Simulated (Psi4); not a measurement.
**A workflow on PbS (SMILES [S][Pb])**

We compute a structure relaxation (r2SCAN-3c/def2-mTZVPP), then the harmonic vibrations of PbS. 

Program for the calculation: Psi4 1.11.

**The experiment to reproduce.**

From Huber and Herzberg, Constants of Diatomic Molecules, for the gas: bond length 2.28686 Å.

The results are compared with them further down.

## Step 1: The structure to begin with

PbS: 2 atoms, total charge 0, spin state singlet. As SMILES, `[S][Pb]`. The bond length is the measured one. The run starts from this shape.

Bond lengths: S1–Pb2 2.287 Å.

## Step 2: A structure relaxation at r2SCAN-3c/def2-mTZVPP (density fitting, core potential) (run 1)

Contents of pbs.inp:

```
memory 1600 MB

molecule geom {
  0 1
  S
  Pb 1 2.286863
  symmetry c1
}

set {
  reference    rks
  geom_maxiter 60
}

result, w = optimize("r2scan-3c", return_wfn=True)
```

On the command line:

```console
$ psi4 pbs.inp pbs.out -n 1
```

pbs.out:

```text
[...]
    !!!  WARNING: ECP capability is in beta. Please check occupations closely.  !!!
[...]
  Running in c1 symmetry.
[...]
  Nuclear repulsion =   81.452355543747046
[...]
  Multiplicity = 1
[...]
  Nalpha       = 19
  Nbeta        = 19
[...]
    Number of basis functions: 63
[...]
 WARNING: Atomic UHF is not converging! Try casting from a smaller basis or call Rob at CCMST.
   -------------------------
[...]
   @DF-RKS iter   1:  -590.91288364502248   -1.16930e+00   1.14081e-02 ADIIS/DIIS
[...]
    !!!  WARNING: ECP capability is in beta. Please check occupations closely.  !!!
[...]
   @DF-RKS iter   8:  -591.17830053923512   -6.82121e-12   4.77512e-09 DIIS
[...]
    Orbital Energies [Eh]
    ---------------------
    Doubly Occupied:
       1A    -88.532718     2A     -7.824281     3A     -5.767965
       4A     -5.766843     5A     -5.766843     6A     -5.461655
       7A     -3.305531     8A     -3.305531     9A     -3.296220
      10A     -0.829833    11A     -0.827402    12A     -0.827399
      13A     -0.820033    14A     -0.820033    15A     -0.620927
      16A     -0.451516    17A     -0.239786    18A     -0.227842
      19A     -0.227842
[...]
  @DF-RKS Final Energy:  -591.17830053923512
   => Energetics <=
    Nuclear Repulsion Energy =             80.5037985719356612
    One-Electron Energy =               -1047.1479368721711580
    Two-Electron Energy =                 417.2466035030961962
    DFT Exchange-Correlation Energy =     -41.7810636638897606
    Empirical Dispersion Energy =           0.0002979217939432
    VV10 Nonlocal Energy =                  0.0000000000000000
    Total Energy =                       -591.1783005392351242
[...]
 Multipole Moments:
 ------------------------------------------------------------------------------------
     Multipole            Electronic (a.u.)      Nuclear  (a.u.)        Total (a.u.)
 ------------------------------------------------------------------------------------
 L = 1.  Multiply by 2.5417464519 to convert [e a0] to [Debye]
 Dipole X            :          0.0000000            0.0000000            0.0000000
 Dipole Y            :         -0.0000000            0.0000000           -0.0000000
 Dipole Z            :         49.4327978          -47.8202169            1.6125808
 Magnitude           :                                                    1.6125808
[...]
  -Total Gradient:
     Atom            X                  Y                   Z
    ------   -----------------  -----------------  -----------------
       1       -0.000000000024    -0.000000000000    -0.000551494312
       2        0.000000000022     0.000000000000    -0.000136263974
[...]
    Final optimized geometry and variables:
    Molecular point group: c1
    Full point group: C_inf_v
    Geometry (in Angstrom), charge = 0, multiplicity = 1:
    S
    PB            1    2.313809
    Psi4 run time: 0:00:08.97
[...]
```

On the terminal:

```text
Optimizer: Optimization complete!
```

Run time: 9.9 s. Hardware: 1 thread of Intel Xeon Gold 6455B (Sapphire Rapids), shared host; peak memory 0.41 GiB.

Steps, from the record of the run:

```tsv
step	energy from the first frame kept (eV)	largest force (eV/Å)
0	0.0000	0.5603
1	-0.0058	0.2238
2	-0.0069	0.0284
```

After the run. Bond lengths: S1–Pb2 2.314 Å.

## Step 3: Vibrational wavenumbers at r2SCAN-3c/def2-mTZVPP (density fitting, core potential) (run 2)

Contents of pbs.py:

```python
import psi4

psi4.set_memory('1600 MB')
psi4.set_num_threads(1)
psi4.core.set_output_file('output.dat', False)

mol = psi4.geometry("""
0 1
S      0.00000000     0.00000000    -0.04413455
Pb     0.00000000     0.00000000     4.32832887
units bohr
symmetry c1
""")

psi4.set_options({
    'reference': 'rks',
    't': 400.0,
    'rotational_symmetry_number': 1,
})

e_tot, wfn = psi4.frequency("r2scan-3c", return_wfn=True)
print(f'r2scan-3c energy: {e_tot:.10f} Eh')
print('wavenumbers / cm^-1:', wfn.frequencies().np.round(1))
```

On the command line:

```console
$ python pbs.py
```

output.dat:

```text
[...]
    !!!  WARNING: ECP capability is in beta. Please check occupations closely.  !!!
[...]
  Running in c1 symmetry.
[...]
  Nuclear repulsion =   80.503818142862812
[...]
  Multiplicity = 1
[...]
  Nalpha       = 19
  Nbeta        = 19
[...]
    Number of basis functions: 63
[...]
 WARNING: Atomic UHF is not converging! Try casting from a smaller basis or call Rob at CCMST.
   -------------------------
[...]
   @DF-RKS iter   1:  -590.91721716185066   -1.18259e+00   1.13284e-02 ADIIS/DIIS
[...]
   @DF-RKS iter  12:  -591.17830076682617   -3.41061e-13   3.36217e-09 DIIS
[...]
    Orbital Energies [Eh]
    ---------------------
    Doubly Occupied:
       1A    -88.532718     2A     -7.824290     3A     -5.767973
       4A     -5.766852     5A     -5.766852     6A     -5.461632
       7A     -3.305507     8A     -3.305507     9A     -3.296199
      10A     -0.829845    11A     -0.827379    12A     -0.827376
      13A     -0.820015    14A     -0.820015    15A     -0.620980
      16A     -0.451484    17A     -0.239786    18A     -0.227882
      19A     -0.227882
[...]
  @DF-RKS Final Energy:  -591.17830076682617
   => Energetics <=
    Nuclear Repulsion Energy =             80.5213094067830326
    One-Electron Energy =               -1047.1829170815271937
    Two-Electron Energy =                 417.2642333572144366
    DFT Exchange-Correlation Energy =     -41.7812249056925467
    Empirical Dispersion Energy =           0.0002984563960324
    VV10 Nonlocal Energy =                  0.0000000000000000
    Total Energy =                       -591.1783007668261689
[...]
 Multipole Moments:
 ------------------------------------------------------------------------------------
     Multipole            Electronic (a.u.)      Nuclear  (a.u.)        Total (a.u.)
 ------------------------------------------------------------------------------------
 L = 1.  Multiply by 2.5417464519 to convert [e a0] to [Debye]
 Dipole X            :          0.0000000            0.0000000            0.0000000
 Dipole Y            :          0.0000000            0.0000000            0.0000000
 Dipole Z            :         49.4214206          -47.8098175            1.6116031
 Magnitude           :                                                    1.6116031
[...]
  -Total Gradient:
     Atom            X                  Y                   Z
    ------   -----------------  -----------------  -----------------
       1       -0.000000000077    -0.000000000012    -0.000357345437
       2        0.000000000214     0.000000000127    -0.000326717696
[...]
  ==> Harmonic Vibrational Analysis <==
[...]
  Freq [cm^-1]                 440.4805
[...]
  IR activ [km/mol]            37.1689
[...]
  Total E_0, Enthalpy at 0 [K]                                                         -591.17729705 [Eh]
[...]
  Total H, Enthalpy at  400.00 [K]                                                     -591.17234576 [Eh]
[...]
  Total G, Gibbs energy at  400.00 [K]                                                 -591.21221615 [Eh]
[...]
```

The script printed:

```text
Warning: used thermodynamics relations inappropriate for low-frequency modes: ['440.4805']
r2scan-3c energy: -591.1783005393 Eh
wavenumbers / cm^-1: [440.5]
```

Run time: 21 s. Hardware: 1 thread of Intel Xeon Gold 6455B (Sapphire Rapids), shared host; peak memory 0.41 GiB.

## Step 4: Summary of results

```
                                                                            quantity             value
                               run 1, r2SCAN-3c/def2-mTZVPP: total energy at the end     -591.17830 Eh
                                         run 1, r2SCAN-3c/def2-mTZVPP: dipole moment            4.10 D
                                           run 1, r2SCAN-3c/def2-mTZVPP: HOMO energy          -6.20 eV
                                           run 1, r2SCAN-3c/def2-mTZVPP: LUMO energy          -3.00 eV
                                         run 1, r2SCAN-3c/def2-mTZVPP: HOMO–LUMO gap           3.20 eV
                                           run 1, r2SCAN-3c/def2-mTZVPP: bond length           2.314 Å
                                   run 2, r2SCAN-3c/def2-mTZVPP: harmonic wavenumber          440 cm⁻¹
                                     run 2, r2SCAN-3c/def2-mTZVPP: zero-point energy        2.6 kJ/mol
run 2, r2SCAN-3c/def2-mTZVPP: ideal-gas entropy at 400 K (symmetry number 1 as used)  62.5 cal/(mol K)
```

The optimisation (run 1, r2SCAN-3c/def2-mTZVPP) took 3 steps and changed the energy by -0.007 eV. The measured bond length is 2.287 Å (Huber and Herzberg, Constants of Diatomic Molecules); the computed value is 0.027 Å (1.2 %) too high. The one mode (run 2, r2SCAN-3c/def2-mTZVPP) is real, so the shape is a minimum at this level.
